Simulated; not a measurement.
# MoS2: Al on a Mo site

What does Al on a Mo site do to the electrons of MoS2 (R3m host)? The defect is relaxed in a supercell and its densities are compared with the perfect crystal's.

Program: an electronic-structure code. Level of theory: DFT PBE, scalar-relativistic, plane waves, PAW. These are calculated values, not measurements.

**1. The starting structure**

It takes space group R3m (No. 160, trigonal). The conventional cell has a = 3.160 Å, b = 3.160 Å, c = 18.450 Å, α = 90.00°, β = 90.00°, γ = 120.00°. Mo (site symmetry 3m) has 6 S at 2.39 Å in its first shell of neighbours. Around S (site symmetry 3m) lie 3 Mo at 2.39 Å.

Coordinates:

```cif
data_structure
_symmetry_space_group_name_H-M 'P 1'
_symmetry_Int_Tables_number 1
_cell_length_a 6.3200
_cell_length_b 10.9466
_cell_length_c 12.4346
_cell_angle_alpha 94.207
_cell_angle_beta 97.300
_cell_angle_gamma 90.000
_cell_volume 850.94
loop_
_atom_site_label
_atom_site_type_symbol
_atom_site_fract_x
_atom_site_fract_y
_atom_site_fract_z
_atom_site_occupancy
Mo1 Mo 0.00000 0.00000 0.00000 1
Mo2 Mo 0.50000 0.00000 0.00000 1
Mo3 Mo 0.25000 0.25000 0.00000 1
Mo4 Mo 0.37500 0.12500 0.50000 1
Mo5 Mo 0.75000 0.25000 0.00000 1
Mo6 Mo 0.87500 0.12500 0.50000 1
Mo7 Mo 0.50000 0.50000 0.00000 1
Mo8 Mo 0.62500 0.37500 0.50000 1
Mo9 Mo 0.00000 0.50000 0.00000 1
Mo10 Mo 0.12500 0.37500 0.50000 1
Mo11 Mo 0.75000 0.75000 0.00000 1
Mo12 Mo 0.87500 0.62500 0.50000 1
Mo13 Mo 0.25000 0.75000 0.00000 1
Mo14 Mo 0.37500 0.62500 0.50000 1
Mo15 Mo 0.12500 0.87500 0.50000 1
Mo16 Mo 0.62500 0.87500 0.50000 1
S1 S 0.09375 0.03125 0.37500 1
S2 S 0.59375 0.03125 0.37500 1
S3 S 0.34375 0.28125 0.37500 1
S4 S 0.46875 0.15625 0.87500 1
S5 S 0.84375 0.28125 0.37500 1
S6 S 0.96875 0.15625 0.87500 1
S7 S 0.59375 0.53125 0.37500 1
S8 S 0.71875 0.40625 0.87500 1
S9 S 0.09375 0.53125 0.37500 1
S10 S 0.21875 0.40625 0.87500 1
S11 S 0.84375 0.78125 0.37500 1
S12 S 0.96875 0.65625 0.87500 1
S13 S 0.34375 0.78125 0.37500 1
S14 S 0.46875 0.65625 0.87500 1
S15 S 0.21875 0.90625 0.87500 1
S16 S 0.71875 0.90625 0.87500 1
S17 S 0.15637 0.05212 0.62550 1
S18 S 0.65638 0.05212 0.62550 1
S19 S 0.40637 0.30212 0.62550 1
S20 S 0.53138 0.17713 0.12550 1
S21 S 0.90638 0.30212 0.62550 1
S22 S 0.03137 0.17713 0.12550 1
S23 S 0.65638 0.55212 0.62550 1
S24 S 0.78138 0.42712 0.12550 1
S25 S 0.15637 0.55212 0.62550 1
S26 S 0.28137 0.42712 0.12550 1
S27 S 0.90638 0.80212 0.62550 1
S28 S 0.03137 0.67712 0.12550 1
S29 S 0.40637 0.80212 0.62550 1
S30 S 0.53137 0.67712 0.12550 1
S31 S 0.28137 0.92712 0.12550 1
S32 S 0.78137 0.92712 0.12550 1
```

The runs take a perfect supercell of 48 atoms; the defect goes to fractional position (0.000, 0.000, 0.000).

**2. The perfect supercell**

Contents of input.yaml:

```yaml
crystal:
  lattice:
    - [6.32, -1.0e-06, 0.0]
    - [0.0, 10.94656, 0.0]
    - [-1.58, -0.912213, 12.3]
  atoms:
    - { symbol: Mo, position: [0.0, 0.0, 0.0] }
    - { symbol: Mo, position: [0.5, 0.0, 0.0] }
    - { symbol: Mo, position: [0.25, 0.25, 0.0] }
    - { symbol: Mo, position: [0.375, 0.125, 0.5] }
    - { symbol: Mo, position: [0.75, 0.25, 0.0] }
    - { symbol: Mo, position: [0.875, 0.125, 0.5] }
    - { symbol: Mo, position: [0.5, 0.5, 0.0] }
    - { symbol: Mo, position: [0.625, 0.375, 0.5] }
    - { symbol: Mo, position: [0.0, 0.5, 0.0] }
    - { symbol: Mo, position: [0.125, 0.375, 0.5] }
    - { symbol: Mo, position: [0.75, 0.75, 0.0] }
    - { symbol: Mo, position: [0.875, 0.625, 0.5] }
    - { symbol: Mo, position: [0.25, 0.75, 0.0] }
    - { symbol: Mo, position: [0.375, 0.625, 0.5] }
    - { symbol: Mo, position: [0.125, 0.875, 0.5] }
    - { symbol: Mo, position: [0.625, 0.875, 0.5] }
    - { symbol: S, position: [0.09375, 0.03125, 0.375] }
    - { symbol: S, position: [0.59375, 0.03125, 0.375] }
    - { symbol: S, position: [0.34375, 0.28125, 0.375] }
    - { symbol: S, position: [0.46875, 0.15625, 0.875] }
    - { symbol: S, position: [0.84375, 0.28125, 0.375] }
    - { symbol: S, position: [0.96875, 0.15625, 0.875] }
    - { symbol: S, position: [0.59375, 0.53125, 0.375] }
    - { symbol: S, position: [0.71875, 0.40625, 0.875] }
    - { symbol: S, position: [0.09375, 0.53125, 0.375] }
    - { symbol: S, position: [0.21875, 0.40625, 0.875] }
    - { symbol: S, position: [0.84375, 0.78125, 0.375] }
    - { symbol: S, position: [0.96875, 0.65625, 0.875] }
    - { symbol: S, position: [0.34375, 0.78125, 0.375] }
    - { symbol: S, position: [0.46875, 0.65625, 0.875] }
    - { symbol: S, position: [0.21875, 0.90625, 0.875] }
    - { symbol: S, position: [0.71875, 0.90625, 0.875] }
    - { symbol: S, position: [0.156375, 0.052125, 0.6255] }
    - { symbol: S, position: [0.656375, 0.052125, 0.6255] }
    - { symbol: S, position: [0.406375, 0.302125, 0.6255] }
    - { symbol: S, position: [0.531375, 0.177125, 0.1255] }
    - { symbol: S, position: [0.906375, 0.302125, 0.6255] }
    - { symbol: S, position: [0.031375, 0.177125, 0.1255] }
    - { symbol: S, position: [0.656375, 0.552125, 0.6255] }
    - { symbol: S, position: [0.781375, 0.427125, 0.1255] }
    - { symbol: S, position: [0.156375, 0.552125, 0.6255] }
    - { symbol: S, position: [0.281375, 0.427125, 0.1255] }
    - { symbol: S, position: [0.906375, 0.802125, 0.6255] }
    - { symbol: S, position: [0.031375, 0.677125, 0.1255] }
    - { symbol: S, position: [0.406375, 0.802125, 0.6255] }
    - { symbol: S, position: [0.531375, 0.677125, 0.1255] }
    - { symbol: S, position: [0.281375, 0.927125, 0.1255] }
    - { symbol: S, position: [0.781375, 0.927125, 0.1255] }
basis:
  ecutwfc: 420
  fft_grid_basis: typed
kpoints:
  mp_grid: { grid: [2, 1, 1] }
hamiltonian:
  xc: pbe
  pseudopotentials: { kind: paw }
scf:
  occupations: { method: gaussian, width: 0.05 }
output:
  forces: true
  stress: false
  eigenvalues: true
  bader: false
  write_density: true
  volumetric_format: npy
```

Started as:

```console
dft run input.yaml --threads 4 --pin off --max-ram 10240MiB --backend cpu --events-out ev --progress --plain --runs-dir out
```

Standard output (excerpt; [...] marks lines left out):

```text
Warning: RAYON_NUM_THREADS=4 ignored (pool sized by the plan → 4); use --threads N
[...]
Pseudopotentials: kind: paw
Pseudopotential: Mo, paw, valence charge 14, recommended cutoff 420 eV (normal), Mo.paw
Pseudopotential: S, paw, valence charge 6, recommended cutoff 420 eV (normal), S.paw
Functional definition: PBE
[...]
Crystal: 48 atoms, lattice volume = 850.942 Å³
Basis set: ecut = 420 eV, 16681 PW (Γ), exchange–correlation on 90×150×180 points (8 copies of the dense FFT grid, shifted against one another)
Bands: 256, of which v1, the nominal top of the filled ones, is band 208 counted from 1 (207 counted from 0)
Symmetry: 16 space group operations
Space group: R3m (ITA 160), of the structure as read, at distance tolerance 9.5e-5 Å
[...]
SCF iter   7: F=-108203.355732 eV  HF=-108203.355732 eV  |F-HF|=5.08e-8  |Δ(HF+E_count)|=   1.29e-6  Δρ=2.65e-6  dr2=7.66e-8  ethr=2.40e-11  ⟨swp⟩=7.0  Hψ=2273  notcnv=0
[...]
SCF converged after 7 iterations
Free energy (F): -108203.355732 eV
[...]
E sigma→0 (E₀):  -108203.355732 eV
Fermi energy:    11.602097 eV
[...]
--- Forces (eV/Å), atoms counted from 1 ---
  atom   1  Mo    -0.00065695    -0.01464352     0.08754440
  atom   2  Mo    -0.00065695    -0.01464352     0.08754440
  atom   3  Mo    -0.00065695    -0.01464352     0.08754440
  atom   4  Mo    -0.00065695    -0.01464352     0.08754440
  atom   5  Mo    -0.00065695    -0.01464352     0.08754440
  atom   6  Mo    -0.00065695    -0.01464352     0.08754440
  atom   7  Mo    -0.00065695    -0.01464352     0.08754440
  atom   8  Mo    -0.00065695    -0.01464352     0.08754440
[...]
--- Band table (eV) ---
[...]
```

Run time: 7.5 s. Hardware: 4 threads of Arm Neoverse V2, shared host; peak memory 2.2 GiB.

**3. Relaxing the defect cell**

Atoms within 3.2 Å of the site are nudged at random by about 0.03 Å, and the nearest get small starting moments, so that symmetry and spin can break.

Edit input.yaml of step 2 so:

```diff
@@ -6,7 +6,7 @@
   atoms:
-    - { symbol: Mo, position: [0.0, 0.0, 0.0] }
-    - { symbol: Mo, position: [0.5, 0.0, 0.0] }
-    - { symbol: Mo, position: [0.25, 0.25, 0.0] }
+    - { symbol: Al, position: [-0.0035845681, -0.0006534403, -0.0037548844], spin: 0.5 }
+    - { symbol: Mo, position: [0.5002088935, 0.0020238548, 0.0030910136] }
+    - { symbol: Mo, position: [0.250488884, 0.253352488, -0.0009147781] }
     - { symbol: Mo, position: [0.375, 0.125, 0.5] }
-    - { symbol: Mo, position: [0.75, 0.25, 0.0] }
+    - { symbol: Mo, position: [0.7496808629, 0.2453963204, 0.0043579366] }
     - { symbol: Mo, position: [0.875, 0.125, 0.5] }
@@ -16,5 +16,5 @@
     - { symbol: Mo, position: [0.125, 0.375, 0.5] }
-    - { symbol: Mo, position: [0.75, 0.75, 0.0] }
+    - { symbol: Mo, position: [0.7457735485, 0.7518486307, -0.0012329195] }
     - { symbol: Mo, position: [0.875, 0.625, 0.5] }
-    - { symbol: Mo, position: [0.25, 0.75, 0.0] }
+    - { symbol: Mo, position: [0.2486888121, 0.7472070916, -0.0041479278] }
     - { symbol: Mo, position: [0.375, 0.625, 0.5] }
@@ -27,3 +27,3 @@
     - { symbol: S, position: [0.84375, 0.28125, 0.375] }
-    - { symbol: S, position: [0.96875, 0.15625, 0.875] }
+    - { symbol: S, position: [0.9639557622, 0.1549386296, 0.8725375396], spin: 0.5 }
     - { symbol: S, position: [0.59375, 0.53125, 0.375] }
@@ -36,4 +36,4 @@
     - { symbol: S, position: [0.46875, 0.65625, 0.875] }
-    - { symbol: S, position: [0.21875, 0.90625, 0.875] }
-    - { symbol: S, position: [0.71875, 0.90625, 0.875] }
+    - { symbol: S, position: [0.2302027677, 0.9080373268, 0.8786908924], spin: 0.5 }
+    - { symbol: S, position: [0.7190873632, 0.9055160678, 0.8699097679], spin: 0.5 }
     - { symbol: S, position: [0.156375, 0.052125, 0.6255] }
@@ -43,3 +43,3 @@
     - { symbol: S, position: [0.906375, 0.302125, 0.6255] }
-    - { symbol: S, position: [0.031375, 0.177125, 0.1255] }
+    - { symbol: S, position: [0.0313451626, 0.1731041884, 0.1277572922], spin: 0.5 }
     - { symbol: S, position: [0.656375, 0.552125, 0.6255] }
@@ -52,4 +52,6 @@
     - { symbol: S, position: [0.531375, 0.677125, 0.1255] }
-    - { symbol: S, position: [0.281375, 0.927125, 0.1255] }
-    - { symbol: S, position: [0.781375, 0.927125, 0.1255] }
+    - { symbol: S, position: [0.2825269363, 0.9291249295, 0.1308150668], spin: 0.5 }
+    - { symbol: S, position: [0.7822931498, 0.9270593361, 0.1240025168], spin: 0.5 }
+magnetization:
+  spin_polarized: true
 basis:
@@ -67,5 +69,10 @@
   stress: false
-  eigenvalues: true
+  eigenvalues: false
   bader: false
-  write_density: true
+  write_density: false
   volumetric_format: npy
+  populations: true
+relax:
+  adjacent_minimum: "off"
+  max_steps: 30
+  f_tol: 0.05
```

Started as:

```console
dft run input.yaml --threads 4 --pin off --max-ram 10240MiB --backend cpu --events-out ev --progress --plain --runs-dir out
```

Standard output:

```text
settings of this run that can trade accuracy for cost: output.eigenvalues: false. Do not mix this run's numbers with those of runs without the same settings; the input reference describes each key
Warning: RAYON_NUM_THREADS=4 ignored (pool sized by the plan → 4); use --threads N
Engine: dft, aarch64-unknown-linux-gnu
Pseudopotentials: kind: paw
Pseudopotential: Al, paw, valence charge 3, recommended cutoff 420 eV (normal), Al.paw
Pseudopotential: Mo, paw, valence charge 14, recommended cutoff 420 eV (normal), Mo.paw
Pseudopotential: S, paw, valence charge 6, recommended cutoff 420 eV (normal), S.paw
Functional definition: PBE
  parameter kappa = 0.804
  parameter beta = 0.06672455060314922
  exchange = pbe_x(kappa = kappa, mu = beta*pi^2/3)
  correlation = pbe_c(beta = beta)
Crystal: 48 atoms, lattice volume = 850.942 Å³
Basis set: ecut = 420 eV, 16681 PW (Γ), exchange–correlation on 90×150×180 points (8 copies of the dense FFT grid, shifted against one another)
Bands: 253, of which v1, the nominal top of the filled ones, is band 203 counted from 1 (202 counted from 0)
Symmetry: 1 space group operations
Space group: P1 (ITA 1), of the structure as read, at distance tolerance 9.5e-5 Å
Magnetic group: BNS 1.1 (UNI 1), of the structure as read, at distance tolerance 9.5e-5 Å
k-points: 2
Non-local potential: Al, projectors of the file, l = 0: 2, l = 1: 2, l = 2: 1
Non-local potential: Mo, projectors of the file, l = 0: 3, l = 1: 2, l = 2: 2, l = 3: 1
Non-local potential: S, projectors of the file, l = 0: 2, l = 1: 2, l = 2: 2
PAW form: soft (Blöchl's): semilocal exchange-correlation on the pseudo side does not see the compensation charge
PAW one-centre angular grid: Al, 110 points (default); XC on 64 Gauss nodes
PAW one-centre angular grid: Mo, 590 points (default); XC on 64 Gauss nodes
PAW one-centre angular grid: S, 110 points (default); XC on 64 Gauss nodes
Starting moments: Σ|m| = 3.5 μB on 7 of 48 sites
Initial wavefunctions: pseudopotential atomic-orbital guess
Functional: x = pbe(κ = 0.804, μ = 0.2195149727645171), c = pbe(β = 0.06672455060314922)
SCF iter   1: F=—  HF=-103796.292657 eV  |F-HF|=—  |Δ(HF+E_count)|=         —  Δρ=4.39e-2 (↑4.24e-2 ↓4.39e-2)  dr2=1.01e2  dr2_m=1.97e-1  M=0.847 μB ∫|m|=1.093 μB  β_m=0.30  ethr=3.10e-3  ⟨swp⟩=6.0  Hψ=3961  notcnv=0
Mixer restart at iter 1: flushing history
preconditioner: auto → Resta (q_TF=auto, 2.411 Å⁻¹)  ε∞=7.1  [insulator: Δε(μ)=0.067 eV  Ē_g=8.695 eV  σ=0.050 eV  W_gap=0.66  n_scr=208 (ndim 8)  ℏωp=21.5 eV  f_vac=0.001  D(μ)=8.47/eV (n_scr^D=40)  ε∞_Penn≈7.1]
spin=Collinear: Resta preconditioning applied to the charge; magnetization (m = ρ↑ − ρ↓) channel mixes plain (no charge-response kernel on spin).
SCF iter   2: F=—  HF=-103783.217752 eV  |F-HF|=—  |Δ(HF+E_count)|=    1.31e1  Δρ=2.19e-2 (↑2.08e-2 ↓2.19e-2)  dr2=1.83e1  dr2_m=1.13e-1  M=0.410 μB ∫|m|=0.789 μB  β_m=0.40  ethr=3.10e-3  ⟨swp⟩=3.0  Hψ=1944  notcnv=0  defer=171
preconditioner: auto → Kerker (q_TF=auto, 2.411 Å⁻¹)  [metal: Δε(μ)=0.016 eV  Ē_g=8.181 eV  σ=0.050 eV  W_gap=0.18  n_scr=208 (ndim 8)  ℏωp=21.5 eV  f_vac=0.002  D(μ)=11.06/eV (n_scr^D=54)]
spin=Collinear: Kerker preconditioning applied to the charge; magnetization (m = ρ↑ − ρ↓) channel mixes plain (no charge-response kernel on spin).
SCF iter   3: F=—  HF=-103782.205355 eV  |F-HF|=—  |Δ(HF+E_count)|=    1.01e0  Δρ=9.98e-3 (↑9.21e-3 ↓9.98e-3)  dr2=5.69e0  dr2_m=3.29e-2  M=0.401 μB ∫|m|=0.605 μB  β_m=0.70  ethr=3.10e-3  ⟨swp⟩=2.5  Hψ=1615  notcnv=0  defer=174
SCF iter   4: F=—  HF=-103781.929810 eV  |F-HF|=—  |Δ(HF+E_count)|=   2.76e-1  Δρ=5.79e-3 (↑5.79e-3 ↓5.75e-3)  dr2=2.69e0  dr2_m=8.09e-3  M=0.014 μB ∫|m|=0.216 μB  β_m=0.64  ethr=1.40e-3  ⟨swp⟩=2.2  Hψ=1300  notcnv=0  defer=174
SCF iter   5: F=—  HF=-103781.610671 eV  |F-HF|=—  |Δ(HF+E_count)|=   3.19e-1  Δρ=2.20e-3 (↑2.20e-3 ↓2.14e-3)  dr2=5.03e-1  dr2_m=3.06e-4  M=0.175 μB ∫|m|=0.230 μB  β_m=0.70  ethr=6.63e-4  ⟨swp⟩=2.5  Hψ=1640  notcnv=0  defer=174
[... 116 lines left out ...]
    - { symbol: S, position: [0.3431225103953628, 0.2810462670496577, 0.37327819854030814] }
    - { symbol: S, position: [0.46834062410046584, 0.15548382135999728, 0.8735180723003416] }
    - { symbol: S, position: [0.8424650215822374, 0.28111389465650344, 0.3733074957633492] }
    - { symbol: S, position: [0.9689513711972686, 0.15721894517109414, 0.8760380597274887] }
    - { symbol: S, position: [0.5930264902352155, 0.5310667360542815, 0.37319543459602467] }
    - { symbol: S, position: [0.7176402402768028, 0.4082451903629161, 0.8730302425009948] }
    - { symbol: S, position: [0.09304975378617117, 0.5310293054309287, 0.3732224365644975] }
    - { symbol: S, position: [0.21860762088133714, 0.40824597054547396, 0.8729814618962077] }
    - { symbol: S, position: [0.8427027744850908, 0.7809541726159823, 0.37313558367021704] }
    - { symbol: S, position: [0.9679804048615877, 0.6563606477763446, 0.872024013617299] }
    - { symbol: S, position: [0.34324646925247826, 0.7808139327560522, 0.37297588912680285] }
    - { symbol: S, position: [0.46771273742918107, 0.6557392985875172, 0.8719549930367441] }
    - { symbol: S, position: [0.2172720530815072, 0.9043215651924714, 0.8733850136096784] }
    - { symbol: S, position: [0.7183160337899752, 0.9039219797900553, 0.873002520511242] }
    - { symbol: S, position: [0.15706076329249316, 0.0520635018760409, 0.6276610547650706] }
    - { symbol: S, position: [0.657086213048466, 0.05215464072704167, 0.6278177100806687] }
    - { symbol: S, position: [0.4070180221289399, 0.3023503885807236, 0.6279602707041795] }
    - { symbol: S, position: [0.5319722279289871, 0.17627302736480643, 0.1260000114100205] }
    - { symbol: S, position: [0.9071195463437363, 0.30226753936526934, 0.6277763097187843] }
    - { symbol: S, position: [0.0312503922182292, 0.17772790194960195, 0.1232076909656347] }
    - { symbol: S, position: [0.6570541992439427, 0.5525315153597313, 0.627949062629685] }
    - { symbol: S, position: [0.7815320875388787, 0.42929822911796256, 0.12703683261508067] }
    - { symbol: S, position: [0.15732341603948088, 0.5522811541671139, 0.6277221185289148] }
    - { symbol: S, position: [0.28262544560230396, 0.4293371641710763, 0.12706358644191298] }
    - { symbol: S, position: [0.9072511754622282, 0.8022794108384548, 0.6276047249722646] }
    - { symbol: S, position: [0.03217709883881221, 0.6778677276969711, 0.1279860810891064] }
    - { symbol: S, position: [0.4072713022553906, 0.8024101475400798, 0.627832004392836] }
    - { symbol: S, position: [0.5323733696349023, 0.6773138603779069, 0.12816709659041783] }
    - { symbol: S, position: [0.28145689299741605, 0.9254839089621573, 0.12624734719550368] }
    - { symbol: S, position: [0.782938440911562, 0.9255595897269954, 0.126319173521188] }
--- Löwdin populations: 48 sites ---
  site symbol       q [e]    m [muB]
     0     Al      2.6334     0.0000
     1     Mo     13.5603     0.0000
     2     Mo     13.6461     0.0000
     3     Mo     13.6707     0.0000
     4     Mo     13.6465    -0.0000
     5     Mo     13.6704    -0.0000
     6     Mo     13.6931     0.0000
     7     Mo     13.6722     0.0000
     8     Mo     13.6842    -0.0000
     9     Mo     13.6715     0.0000
    10     Mo     13.6562    -0.0000
    11     Mo     13.6723    -0.0000
    12     Mo     13.6563     0.0000
    13     Mo     13.6727    -0.0000
    14     Mo     13.6702    -0.0000
    15     Mo     13.6705     0.0000
    16      S      6.0448    -0.0000
    17      S      6.0488    -0.0000
    18      S      6.0536    -0.0000
    19      S      6.0624    -0.0000
    20      S      6.0534    -0.0000
    21      S      6.1374    -0.0000
    22      S      6.0567    -0.0000
    23      S      6.0482     0.0000
    24      S      6.0567    -0.0000
    25      S      6.0477     0.0000
    26      S      6.0514    -0.0000
    27      S      6.0530     0.0000
    28      S      6.0519    -0.0000
    29      S      6.0330     0.0000
    30      S      6.1335    -0.0000
    31      S      6.1323    -0.0000
    32      S      6.0528     0.0000
    33      S      6.0534    -0.0000
    34      S      6.0620    -0.0000
    35      S      6.0649    -0.0000
    36      S      6.0556    -0.0000
    37      S      6.1397     0.0000
    38      S      6.0606     0.0000
    39      S      6.0523    -0.0000
    40      S      6.0593     0.0000
    41      S      6.0524    -0.0000
    42      S      6.0508     0.0000
    43      S      6.0569     0.0000
    44      S      6.0494     0.0000
    45      S      6.0371    -0.0000
    46      S      6.1357     0.0000
    47      S      6.1366     0.0000
  spilling = 0.008071 (of n_electrons = 405.000000)
settings of this run that can trade accuracy for cost: output.eigenvalues: false. Do not mix this run's numbers with those of runs without the same settings; the input reference describes each key
```

Wall time 2.7 min (4 threads of Arm Neoverse V2, shared host); peak memory 3.5 GiB.

| step | energy from step 1 (eV) | largest force component (eV/Å) |
| --- | --- | --- |
| 1 | 0.000 | 1.906 |
| 2 | -0.283 | 1.026 |
| 3 | -0.508 | 0.225 |
| 4 | -0.524 | 0.126 |
| 5 | -0.520 | 0.070 |
| 6 | -0.531 | 0.049 |

[end of part 1 of 4]
